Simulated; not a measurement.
# Ge: energy over two strains

Aim: map the energy of Ge (Ia-3, No. 206; 8 atoms in the cell) over two coordinates, and find its wells, ridges and stiffness.

Program: an electronic-structure code. Level of theory: DFT PBE, scalar-relativistic, plane waves, PAW. These are calculated values, not measurements.

4 further runs of the same task are left out: 4 set aside as unsound or not needed.

**1. Starting point**

It takes space group Ia-3 (No. 206, cubic). The conventional cell has a = 6.968 Å, b = 6.968 Å, c = 6.968 Å, α = 90.00°, β = 90.00°, γ = 90.00°. Ge (site symmetry 3) is surrounded by 4 Ge at 2.43 to 2.51 Å.

Structure file:

```cif
data_structure
_symmetry_space_group_name_H-M 'Ia-3'
_symmetry_Int_Tables_number 206
_cell_length_a 6.9683
_cell_length_b 6.9683
_cell_length_c 6.9683
_cell_angle_alpha 90.000
_cell_angle_beta 90.000
_cell_angle_gamma 90.000
_cell_volume 338.37
loop_
_atom_site_label
_atom_site_type_symbol
_atom_site_symmetry_multiplicity
_atom_site_Wyckoff_symbol
_atom_site_fract_x
_atom_site_fract_y
_atom_site_fract_z
_atom_site_occupancy
Ge1 Ge 16 c 0.14945 0.64945 0.85055 1
```

Source of the structure: the Materials Project (structure only).

**2. A first look at the start**

File input.yaml:

```yaml
crystal:
  lattice:
    - [-3.48417028, 3.48417028, 3.48417028]
    - [3.48417028, -3.48417028, 3.48417028]
    - [3.48417028, 3.48417028, -3.48417028]
  atoms:
    - { symbol: Ge, position: [0.5, 0.0, 0.79889908] }
    - { symbol: Ge, position: [0.79889908, 0.5, 0.0] }
    - { symbol: Ge, position: [0.0, 0.79889908, 0.5] }
    - { symbol: Ge, position: [0.70110092, 0.70110092, 0.70110092] }
    - { symbol: Ge, position: [0.5, 0.0, 0.20110092] }
    - { symbol: Ge, position: [0.20110092, 0.5, 0.0] }
    - { symbol: Ge, position: [0.0, 0.20110092, 0.5] }
    - { symbol: Ge, position: [0.29889908, 0.29889908, 0.29889908] }
basis:
  ecutwfc: 420
kpoints:
  mp_grid: { grid: [4, 4, 4] }
hamiltonian:
  xc: pbe
  pseudopotentials: { kind: paw, paw: { folder: soft_1 } }
scf:
  occupations: { method: gaussian, width: 0.1 }
output:
  forces: true
  stress: true
  eigenvalues: true
```

Run with:

```
$ dft run input.yaml --threads 4 --pin off --max-ram 8192MiB --backend cpu --events-out ev --progress --plain --runs-dir out
```

Standard output (excerpt; [...] marks lines left out):

```text
[...]
SCF converged after 7 iterations
Free energy (F): -34358.735826 eV
[...]
E sigma→0 (E₀):  -34358.729828 eV
Entropy (-TS):   -0.011996 eV (-1.500 meV/atom)
Fermi energy:    9.098699 eV
[...]
--- Forces (eV/Å), atoms counted from 1 ---
  atom   1  Ge    -0.13777915    -0.13777915     0.13777915
  atom   2  Ge     0.13777915    -0.13777915    -0.13777915
  atom   3  Ge    -0.13777915     0.13777915    -0.13777915
  atom   4  Ge     0.13777915     0.13777915     0.13777915
  atom   5  Ge     0.13777915     0.13777915    -0.13777915
  atom   6  Ge    -0.13777915     0.13777915     0.13777915
  atom   7  Ge     0.13777915    -0.13777915     0.13777915
  atom   8  Ge    -0.13777915    -0.13777915    -0.13777915
[...]
--- Stress (GPa, compression-positive) ---
        2.905639       0.000000       0.000000
        0.000000       2.905639       0.000000
       -0.000000       0.000000       2.905639
  P = ⅓ Tr σ = 2.9056 GPa (29.056 kbar)
--- Band table (eV; the first three rows and the last of 8) ---
[...]
```

Wall time 3 s (4 threads of Arm Neoverse N1, shared host); peak memory 0.59 GiB.

The probe gives pressure 2.9 GPa, largest force 0.24 eV/Å, gap on this mesh none (metal). By this gap the next run takes a mesh of 8×8×8.

**3. The relaxation**

Edit input.yaml of step 2 so:

```diff
@@ -17,3 +17,3 @@
 kpoints:
-  mp_grid: { grid: [4, 4, 4] }
+  mp_grid: { grid: [8, 8, 8] }
 hamiltonian:
@@ -27 +27,6 @@
   eigenvalues: true
+relax:
+  adjacent_minimum: "off"
+  f_tol: 0.005
+  max_steps: 80
+  cell: { stress_tol: 0.05 }
```

Run with:

```
$ dft run input.yaml --threads 4 --pin off --max-ram 8192MiB --backend cpu --events-out ev --progress --plain --runs-dir out
```

Standard output:

```text
Warning: RAYON_NUM_THREADS=4 ignored (pool sized by the plan → 4); use --threads N
Engine: dft, aarch64-unknown-linux-gnu
Pseudopotentials: kind: paw
Pseudopotential: Ge, paw, valence charge 14, recommended cutoff 420 eV (normal), <dir>
Functional definition: PBE
  parameter kappa = 0.804
  parameter beta = 0.06672455060314922
  exchange = pbe_x(kappa = kappa, mu = beta*pi^2/3)
  correlation = pbe_c(beta = beta)
Crystal: 8 atoms, lattice volume = 169.184 Å³
Basis set: ecut = 420 eV, 3319 PW (Γ), exchange–correlation on 90×90×90 points (8 copies of the dense FFT grid, shifted against one another)
Bands: 68, of which v1, the nominal top of the filled ones, is band 56 counted from 1 (55 counted from 0)
Symmetry: 24 space group operations
Space group: Ia-3 (ITA 206), of the structure as read, at distance tolerance 5.5e-5 Å
k-points: 35 of 512
Non-local potential: Ge, projectors of the file, l = 0: 2, l = 1: 2, l = 2: 3, l = 3: 1
PAW form: soft (Blöchl's): semilocal exchange-correlation on the pseudo side does not see the compensation charge
PAW one-centre angular grid: Ge, 590 points (default); XC on 64 Gauss nodes
Initial density: superposition of atomic densities (chi_scale 0.1, normalization cell)
Initial wavefunctions: pseudopotential atomic-orbital guess
Functional: x = pbe(κ = 0.804, μ = 0.2195149727645171), c = pbe(β = 0.06672455060314922)
SCF iter   1: F=—  HF=-34358.825900 eV  |F-HF|=—  |Δ(HF+E_count)|=         —  Δρ=3.32e-2  dr2=1.39e0  ethr=3.10e-3  ⟨swp⟩=5.8  Hψ=8431  notcnv=0  defer=8
preconditioner: auto → Kerker (q_TF=auto, 2.547 Å⁻¹)  [metal: Δε(μ)=0.018 eV  Ē_g=22.343 eV  σ=0.100 eV  W_gap=0.10  n_scr=42 (ndim 8)  ℏωp=30.2 eV  f_vac=0.000  D(μ)=1.27/eV (n_scr^D=0)]
SCF iter   2: F=—  HF=-34358.795407 eV  |F-HF|=—  |Δ(HF+E_count)|=   3.05e-2  Δρ=2.15e-2  dr2=6.48e-1  ethr=1.24e-3  ⟨swp⟩=2.0  Hψ=3017  notcnv=0  defer=146
SCF iter   3: F=—  HF=-34358.736895 eV  |F-HF|=—  |Δ(HF+E_count)|=   5.85e-2  Δρ=2.87e-3  dr2=1.98e-2  ethr=5.79e-4  ⟨swp⟩=2.0  Hψ=2807  notcnv=0  defer=151
SCF iter   4: F=—  HF=-34358.739630 eV  |F-HF|=—  |Δ(HF+E_count)|=   2.74e-3  Δρ=1.55e-3  dr2=5.72e-3  ethr=1.76e-5  ⟨swp⟩=2.0  Hψ=3957  notcnv=0  defer=151
SCF iter   5: F=—  HF=-34358.739597 eV  |F-HF|=—  |Δ(HF+E_count)|=   3.29e-5  Δρ=4.71e-4  dr2=3.18e-4  ethr=5.10e-6  ⟨swp⟩=2.0  Hψ=4189  notcnv=0  defer=151
SCF iter   6: F=—  HF=-34358.739754 eV  |F-HF|=—  |Δ(HF+E_count)|=   1.57e-4  Δρ=1.32e-4  dr2=2.08e-5  ethr=2.84e-7  ⟨swp⟩=2.0  Hψ=4190  notcnv=0  defer=151
SCF iter   7: F=—  HF=-34358.739791 eV  |F-HF|=—  |Δ(HF+E_count)|=   3.67e-5  Δρ=2.28e-5  dr2=6.62e-7  ethr=1.86e-8  ⟨swp⟩=2.0  Hψ=4252  notcnv=0  defer=151
SCF iter   8: F=—  HF=-34358.739792 eV  |F-HF|=—  |Δ(HF+E_count)|=   7.19e-7  Δρ=8.20e-6  dr2=1.04e-7  ethr=8.93e-11  ⟨swp⟩=9.7  Hψ=11445  notcnv=0
SCF iter   9: F=-34358.739792 eV  HF=-34358.739792 eV  |F-HF|=1.74e-9  |Δ(HF+E_count)|=   6.98e-8  Δρ=2.25e-6  dr2=1.02e-8  ethr=8.93e-11  ⟨swp⟩=3.5  Hψ=6507  notcnv=0
SCF 1 converged in 9 iterations: F = -34358.739792 eV  dr2 = 1.02e-8
relax step   1: F+E_penalty+E_count = -34358.73979182 eV  Δ(F+E_penalty+E_count) = +0.000e0 eV  max|allowed force component| = 1.480e-1 eV/Å  Δτ_max = 0.0000 Å  P = +2.867 GPa  Ω = 169.184 Å³  (9 SCF iters, dr2 threshold 1.00e-7 eV, accepted)
Crystal: 8 atoms, lattice volume = 175.379 Å³
Basis set: ecut = 420 eV, 3463 PW (Γ), exchange–correlation on 90×90×90 points (8 copies of the dense FFT grid, shifted against one another)
Initial density: handed on by an earlier stage of this run
Initial wavefunctions: those handed on with the density
iter 1 solved again at ethr=5.20e-6 eV; its pass at ethr=3.10e-3 eV (dr2=5.83e-3 eV) is discarded
SCF iter   1: F=—  HF=-34358.804276 eV  |F-HF|=—  |Δ(HF+E_count)|=         —  Δρ=1.83e-3  dr2=5.85e-3  ethr=5.20e-6  ⟨swp⟩=2.4  Hψ=12446  notcnv=0
preconditioner: auto → Kerker (q_TF=auto, 2.532 Å⁻¹)  [metal: Δε(μ)=0.089 eV  Ē_g=22.381 eV  σ=0.100 eV  W_gap=0.47  n_scr=54 (ndim 8)  ℏωp=29.7 eV  f_vac=0.000  D(μ)=0.94/eV (n_scr^D=0)]
SCF iter   2: F=—  HF=-34358.804157 eV  |F-HF|=—  |Δ(HF+E_count)|=   1.19e-4  Δρ=1.18e-3  dr2=2.80e-3  ethr=5.20e-6  ⟨swp⟩=1.0  Hψ=2380  notcnv=0
SCF iter   3: F=—  HF=-34358.804054 eV  |F-HF|=—  |Δ(HF+E_count)|=   1.04e-4  Δρ=2.35e-4  dr2=1.35e-4  ethr=2.50e-6  ⟨swp⟩=2.0  Hψ=2866  notcnv=0
SCF iter   4: F=—  HF=-34358.804113 eV  |F-HF|=—  |Δ(HF+E_count)|=   5.90e-5  Δρ=1.32e-4  dr2=2.69e-5  ethr=1.21e-7  ⟨swp⟩=2.0  Hψ=4339  notcnv=0
SCF iter   5: F=—  HF=-34358.804107 eV  |F-HF|=—  |Δ(HF+E_count)|=   5.49e-6  Δρ=3.94e-5  dr2=2.45e-6  ethr=2.40e-8  ⟨swp⟩=2.0  Hψ=4339  notcnv=0
SCF iter   6: F=-34358.804109 eV  HF=-34358.804109 eV  |F-HF|=4.15e-8  |Δ(HF+E_count)|=   1.97e-6  Δρ=1.15e-5  dr2=1.24e-7  ethr=7.14e-10  ⟨swp⟩=5.9  Hψ=8802  notcnv=0
SCF 2 converged in 6 iterations: F = -34358.804109 eV  dr2 = 1.24e-7
relax step   2: F+E_penalty+E_count = -34358.80410924 eV  Δ(F+E_penalty+E_count) = -6.432e-2 eV  max|allowed force component| = 3.768e-2 eV/Å  Δτ_max = 0.0051 Å  P = +0.277 GPa  Ω = 175.379 Å³  energy of the carried Pulay correction = -1.274e-3 eV  (6 SCF iters, dr2 threshold 8.00e-7 eV, accepted)
Crystal: 8 atoms, lattice volume = 175.892 Å³
iter 1 solved again at ethr=1.63e-7 eV; its pass at ethr=3.10e-3 eV (dr2=1.83e-4 eV) is discarded
SCF iter   1: F=—  HF=-34358.805587 eV  |F-HF|=—  |Δ(HF+E_count)|=         —  Δρ=4.00e-4  dr2=1.81e-4  ethr=1.63e-7  ⟨swp⟩=2.1  Hψ=10218  notcnv=0
preconditioner: auto → Kerker (q_TF=auto, 2.531 Å⁻¹)  [metal: Δε(μ)=0.093 eV  Ē_g=22.371 eV  σ=0.100 eV  W_gap=0.49  n_scr=54 (ndim 8)  ℏωp=29.6 eV  f_vac=0.000  D(μ)=0.92/eV (n_scr^D=0)]
SCF iter   2: F=—  HF=-34358.805573 eV  |F-HF|=—  |Δ(HF+E_count)|=   1.33e-5  Δρ=2.28e-4  dr2=7.64e-5  ethr=1.62e-7  ⟨swp⟩=1.0  Hψ=2380  notcnv=0
SCF iter   3: F=—  HF=-34358.805569 eV  |F-HF|=—  |Δ(HF+E_count)|=   4.74e-6  Δρ=5.33e-5  dr2=4.88e-6  ethr=6.82e-8  ⟨swp⟩=2.9  Hψ=4389  notcnv=0
SCF iter   4: F=—  HF=-34358.805569 eV  |F-HF|=—  |Δ(HF+E_count)|=   6.06e-7  Δρ=1.97e-5  dr2=6.51e-7  ethr=4.36e-9  ⟨swp⟩=2.0  Hψ=4339  notcnv=0
SCF iter   5: F=-34358.805569 eV  HF=-34358.805569 eV  |F-HF|=4.48e-8  |Δ(HF+E_count)|=   5.85e-7  Δρ=9.63e-6  dr2=1.64e-7  ethr=1.71e-10  ⟨swp⟩=5.0  Hψ=9285  notcnv=0
SCF 3 converged in 5 iterations: F = -34358.805569 eV  dr2 = 1.64e-7
relax step   3: F+E_penalty+E_count = -34358.80556866 eV  Δ(F+E_penalty+E_count) = -1.459e-3 eV  max|allowed force component| = 6.136e-3 eV/Å  Δτ_max = 0.0036 Å  P = +0.016 GPa  Ω = 175.892 Å³  energy of the carried Pulay correction = -1.378e-3 eV  (5 SCF iters, dr2 threshold 1.91e-7 eV, accepted)
Crystal: 8 atoms, lattice volume = 175.890 Å³
iter 1 solved again at ethr=5.46e-9 eV; its pass at ethr=3.10e-3 eV (dr2=6.12e-6 eV) is discarded
SCF iter   1: F=—  HF=-34358.805606 eV  |F-HF|=—  |Δ(HF+E_count)|=         —  Δρ=8.61e-5  dr2=6.27e-6  ethr=5.46e-9  ⟨swp⟩=2.1  Hψ=8381  notcnv=0
preconditioner: auto → Kerker (q_TF=auto, 2.531 Å⁻¹)  [metal: Δε(μ)=0.092 eV  Ē_g=22.371 eV  σ=0.100 eV  W_gap=0.48  n_scr=54 (ndim 8)  ℏωp=29.6 eV  f_vac=0.000  D(μ)=0.92/eV (n_scr^D=0)]
SCF iter   2: F=—  HF=-34358.805606 eV  |F-HF|=—  |Δ(HF+E_count)|=   5.54e-7  Δρ=4.71e-5  dr2=2.41e-6  ethr=5.46e-9  ⟨swp⟩=1.0  Hψ=2380  notcnv=0
SCF iter   3: F=—  HF=-34358.805605 eV  |F-HF|=—  |Δ(HF+E_count)|=   1.85e-7  Δρ=8.71e-6  dr2=1.67e-7  ethr=2.15e-9  ⟨swp⟩=3.0  Hψ=4383  notcnv=0
SCF iter   4: F=—  HF=-34358.805605 eV  |F-HF|=—  |Δ(HF+E_count)|=   2.10e-8  Δρ=3.84e-6  dr2=2.49e-8  ethr=1.49e-10  ⟨swp⟩=2.0  Hψ=4339  notcnv=0
SCF iter   5: F=—  HF=-34358.805605 eV  |F-HF|=—  |Δ(HF+E_count)|=   2.20e-8  Δρ=1.30e-6  dr2=4.25e-9  ethr=2.22e-11  ⟨swp⟩=2.0  Hψ=4331  notcnv=0
SCF iter   6: F=-34358.805605 eV  HF=-34358.805605 eV  |F-HF|=7.28e-11  |Δ(HF+E_count)|=   2.79e-9  Δρ=4.34e-7  dr2=3.07e-10  ethr=2.10e-12  ⟨swp⟩=4.0  Hψ=7006  notcnv=0
SCF 4 converged in 6 iterations: F = -34358.805605 eV  dr2 = 3.07e-10
relax step   4: F+E_penalty+E_count = -34358.80560541 eV  Δ(F+E_penalty+E_count) = -3.675e-5 eV  max|allowed force component| = 3.364e-5 eV/Å  Δτ_max = 0.0009 Å  P = -0.001 GPa  Ω = 175.890 Å³  energy of the carried Pulay correction = -1.377e-3 eV  (6 SCF iters, dr2 threshold 2.35e-9 eV, accepted)
Initial wavefunctions: pseudopotential atomic-orbital guess (no wavefunctions were taken with the density)
iter 1 solved again at ethr=1.30e-7 eV; its pass at ethr=3.10e-3 eV (dr2=1.46e-4 eV) is discarded
SCF iter   1: F=—  HF=-34358.806647 eV  |F-HF|=—  |Δ(HF+E_count)|=         —  Δρ=1.30e-4  dr2=8.08e-7  ethr=1.30e-7  ⟨swp⟩=2.3  Hψ=13428  notcnv=0
SCF iter   2: F=—  HF=-34358.806927 eV  |F-HF|=—  |Δ(HF+E_count)|=   2.80e-4  Δρ=6.73e-5  dr2=3.92e-7  ethr=7.21e-10  ⟨swp⟩=2.0  Hψ=4336  notcnv=0
SCF iter   3: F=—  HF=-34358.807006 eV  |F-HF|=—  |Δ(HF+E_count)|=   7.84e-5  Δρ=2.08e-5  dr2=4.55e-8  ethr=3.50e-10  ⟨swp⟩=2.5  Hψ=4375  notcnv=0
SCF iter   4: F=—  HF=-34358.807013 eV  |F-HF|=—  |Δ(HF+E_count)|=   7.81e-6  Δρ=2.73e-6  dr2=1.76e-9  ethr=4.06e-11  ⟨swp⟩=2.0  Hψ=4339  notcnv=0
SCF iter   5: F=—  HF=-34358.807013 eV  |F-HF|=—  |Δ(HF+E_count)|=   1.36e-7  Δρ=2.60e-7  dr2=9.39e-11  ethr=1.57e-12  ⟨swp⟩=2.0  Hψ=4341  notcnv=0
SCF iter   6: F=-34358.807013 eV  HF=-34358.807013 eV  |F-HF|=2.18e-11  |Δ(HF+E_count)|=  2.84e-10  Δρ=4.01e-8  dr2=3.74e-12  ethr=1.00e-12  ⟨swp⟩=4.3  Hψ=7179  notcnv=0
SCF 5 converged in 6 iterations: F = -34358.807013 eV  dr2 = 3.74e-12
relax step   5: F+E_penalty+E_count = -34358.80701348 eV  Δ(F+E_penalty+E_count) = -1.408e-3 eV  max|allowed force component| = 1.092e-4 eV/Å  Δτ_max = 0.0000 Å  P = +0.002 GPa  Ω = 175.890 Å³  stress off target by 1.58e-3 GPa  SCF on the basis re-selected at this cell (its energy is not comparable with the rows above)  (6 SCF iters)
basis re-selected at this cell: Δ(F+E_penalty+E_count) = -1.408e-3 eV, ΔP = +0.002 GPa vs the last step (what re-selecting the basis moved, of the pressure what is left beyond the Pulay correction that the steps carried, after the strain that the cell walked since its last selection, with what the two solves' SCF thresholds leave and, on support functions, any second-order correction that the steps lacked; it is no measure of the basis error at this ecutwfc). This SCF's stress stands 1.58e-3 GPa from its target on what of the cell is left free (relax.cell.stress_tol is 5.00e-2 GPa) and its largest allowed force component is 1.09e-4 eV/Å (relax.f_tol is 5.00e-3 eV/Å): within both
SCF converged after 6 iterations
Free energy (F): -34358.807013 eV
Harris-Foulkes:  -34358.807013 eV  (|F-HF|=2.18e-11)
Internal energy: -34358.802420 eV  (E = F + TS)
E sigma→0 (E₀):  -34358.804717 eV
Entropy (-TS):   -0.004594 eV (-0.574 meV/atom)
Fermi energy:    8.825253 eV
--- Per-component energies (eV) ---
  E_band       = -1156.256952
  E_kinetic    = 736.303880
  E_local      = -17256.182941  (includes V_loc(G=0)·N_el)
  E_nonlocal   = 1733.784641
  E_hartree    = 8232.288320
  E_xc         = -571.459065
  E_vxc        = -518.166109  (∫ρ·V_xc dr)
  E_paw        = -16098.080337  (= ΣΔE_a)
  E_vpaw       = -2316.573032  (= ΣTr[D̂ρ^β])
  E_aug_tail   = 0.000117  (compensation charges beyond the density's cutoff)
  E_ewald      = -11135.457034
  E_smearing   = -0.004594  (= −TS)
  E_closure    = 0.000000  (closes the sum)
  Σ components = -34358.807013   (vs F -34358.807013, Δ=0.00e0)
--- Forces (eV/Å), atoms counted from 1 ---
  atom   1  Ge     0.00010920     0.00010920    -0.00010920
  atom   2  Ge    -0.00010920     0.00010920     0.00010920
  atom   3  Ge     0.00010920    -0.00010920     0.00010920
  atom   4  Ge    -0.00010920    -0.00010920    -0.00010920
  atom   5  Ge    -0.00010920    -0.00010920     0.00010920
  atom   6  Ge     0.00010920    -0.00010920    -0.00010920
  atom   7  Ge    -0.00010920     0.00010920    -0.00010920
  atom   8  Ge     0.00010920     0.00010920     0.00010920
  max |Σ_I F_I| component: 2.15e-17 eV/Å
--- Stress (GPa, compression-positive) ---
        0.001578       0.000000       0.000000
        0.000000       0.001578       0.000000
       -0.000000      -0.000000       0.001578
  P = ⅓ Tr σ = 0.0016 GPa (0.016 kbar)
--- Band table (eV; the first three rows and the last of 35) ---
  k-point 0: bands = ["-15.9746", "-15.9676", "-15.9676", "-15.9676", "-15.9559", "-15.9559", "-15.9529", "-15.9529", "-15.9148", "-15.9148", "-15.9148", "-15.8623", "-15.8623", "-15.8623", "-15.8348", "-15.8348", "-15.8348", "-15.8212", "-15.8212", "-15.8081", "-15.8081", "-15.8081", "-15.7853", "-15.7853", "-15.7853", "-15.7737", "-15.7538", "-15.7538", "-15.7425", "-15.7425", "-15.7425", "-15.7325", "-15.7325", "-15.7325", "-15.7206", "-15.7206", "-15.7206", "-15.6606", "-15.6606", "-15.6606", "-3.7459", "-0.3188", "0.2267", "0.2267", "0.2267", "2.0344", "2.0344", "2.0344", "4.5374", "4.5374", "5.4356", "5.4356", "5.4356", "7.5811", "7.5811", "8.0616", "10.3296", "10.3296", "10.3296", "12.5164", "12.5164", "12.5164", "13.4741", "13.4741", "13.4741", "15.3290", "15.3290", "15.3290"]
  k-point 1: bands = ["-15.9748", "-15.9703", "-15.9675", "-15.9663", "-15.9530", "-15.9530", "-15.9520", "-15.9508", "-15.9148", "-15.9132", "-15.9107", "-15.8681", "-15.8663", "-15.8642", "-15.8426", "-15.8356", "-15.8288", "-15.8222", "-15.8163", "-15.8126", "-15.8123", "-15.8108", "-15.7938", "-15.7829", "-15.7809", "-15.7629", "-15.7591", "-15.7550", "-15.7462", "-15.7458", "-15.7419", "-15.7311", "-15.7287", "-15.7274", "-15.7207", "-15.7179", "-15.7173", "-15.6621", "-15.6616", "-15.6612", "-3.6615", "-0.5055", "-0.0665", "0.0589", "0.3840", "1.9295", "2.2135", "2.3153", "4.4264", "4.6737", "5.6289", "5.7414", "5.8421", "7.1719", "7.3496", "7.9088", "10.2338", "10.7235", "10.8244", "11.8412", "11.8819", "12.2514", "13.2074", "13.6364", "13.8060", "14.6198", "14.8111", "14.8250"]
  k-point 2: bands = ["-15.9755", "-15.9739", "-15.9662", "-15.9635", "-15.9521", "-15.9489", "-15.9475", "-15.9405", "-15.9170", "-15.9103", "-15.9001", "-15.8766", "-15.8722", "-15.8695", "-15.8571", "-15.8386", "-15.8287", "-15.8244", "-15.8221", "-15.8185", "-15.8140", "-15.8037", "-15.7993", "-15.7812", "-15.7723", "-15.7705", "-15.7583", "-15.7578", "-15.7486", "-15.7476", "-15.7421", "-15.7287", "-15.7214", "-15.7196", "-15.7182", "-15.7141", "-15.7090", "-15.6662", "-15.6643", "-15.6629", "-3.4101", "-1.0273", "-0.4557", "-0.2452", "0.6492", "1.6863", "2.5627", "2.8991", "4.3636", "5.1138", "5.9210", "6.3944", "6.5214", "6.7876", "6.8328", "7.9498", "9.5872", "10.2565", "11.2938", "11.4741", "11.8087", "12.0237", "12.5853", "12.6962", "14.0450", "14.0869", "14.2096", "15.1478"]
  k-point 34: bands = ["-15.9782", "-15.9782", "-15.9782", "-15.9312", "-15.9312", "-15.9312", "-15.9266", "-15.9266", "-15.9266", "-15.8843", "-15.8837", "-15.8837", "-15.8837", "-15.8676", "-15.8676", "-15.8577", "-15.8577", "-15.8577", "-15.8267", "-15.8267", "-15.8267", "-15.7988", "-15.7988", "-15.7987", "-15.7987", "-15.7987", "-15.7626", "-15.7626", "-15.7626", "-15.7265", "-15.7265", "-15.7265", "-15.6988", "-15.6988", "-15.6928", "-15.6928", "-15.6844", "-15.6844", "-15.6844", "-15.6733", "-1.7271", "-1.7271", "-1.7271", "-0.1769", "-0.1769", "-0.1769", "2.9008", "5.4809", "5.4809", "5.4809", "6.5573", "6.5573", "6.5573", "7.0509", "9.2104", "9.2104", "9.2104", "10.0758", "11.1785", "11.5396", "11.5396", "11.5396", "12.0661", "12.0661", "12.0661", "12.8315", "12.8315", "12.8315"]
--- Relaxed structure (4 steps of the walk, 4 accepted, 1 SCFs on fresh bases) ---
  F+E_penalty+E_count = -34358.80701348 eV   max|allowed force component| = 1.092e-4 eV/Å   (the final SCF, on the basis selected at the relaxed cell)
  cell:  # Å, volume = 175.8897 Å³
    - [-3.5296103776049654, 3.5296103776049654, 3.5296103776049654]
    - [3.5296103776049654, -3.5296103776049654, 3.5296103776049654]
    - [3.5296103776049654, 3.5296103776049654, -3.5296103776049654]
  atoms:
    - { symbol: Ge, position: [0.5, 0.0, 0.7973159225150115] }
    - { symbol: Ge, position: [0.7973159225150115, 0.5, 0.0] }
    - { symbol: Ge, position: [0.0, 0.7973159225150115, 0.5] }
    - { symbol: Ge, position: [0.7026840774849886, 0.7026840774849886, 0.7026840774849886] }
    - { symbol: Ge, position: [0.5000000000000001, 0.0, 0.20268407748498854] }
    - { symbol: Ge, position: [0.20268407748498854, 0.5000000000000001, 0.0] }
    - { symbol: Ge, position: [0.0, 0.20268407748498854, 0.5000000000000001] }
    - { symbol: Ge, position: [0.29731592251501154, 0.29731592251501154, 0.29731592251501154] }
```

Run time: 61 s. Hardware: 4 threads of Arm Neoverse N1, shared host; peak memory 0.78 GiB.

The steps of the relaxation:

```csv
step,energy from step 1 (eV/cell),largest force component (eV/Å),pressure (GPa),volume (Å³)
1,0.0000,0.1480,2.87,169.18
2,-0.0643,0.0377,0.28,175.38
3,-0.0658,0.0061,0.02,175.89
4,-0.0658,0.0000,0.00,175.89
5,-0.0672,0.0001,0.00,175.89
```

Step 1 is the start. Step 5 repeats the geometry before it on a plane-wave basis chosen anew for that cell, so its energy need not be comparable with the rows above.

Lengths and angles in the start's conventional setting:

|  | before | after | change |
| --- | --- | --- | --- |
| a (Å) | 6.968 | 7.059 | +1.3 % |
| b (Å) | 6.968 | 7.059 | +1.3 % |
| c (Å) | 6.968 | 7.059 | +1.3 % |
| volume (Å³/atom) | 21.15 | 21.99 | +4.0 % |
| shortest distance (Å) | 2.427 | 2.478 | +2.1 % |
| space group (0.01 Å) | Ia-3 | Ia-3 | same |

The run keeps the 24 symmetry operations of the start, so it could not have lowered the symmetry.

[end of part 1 of 3]
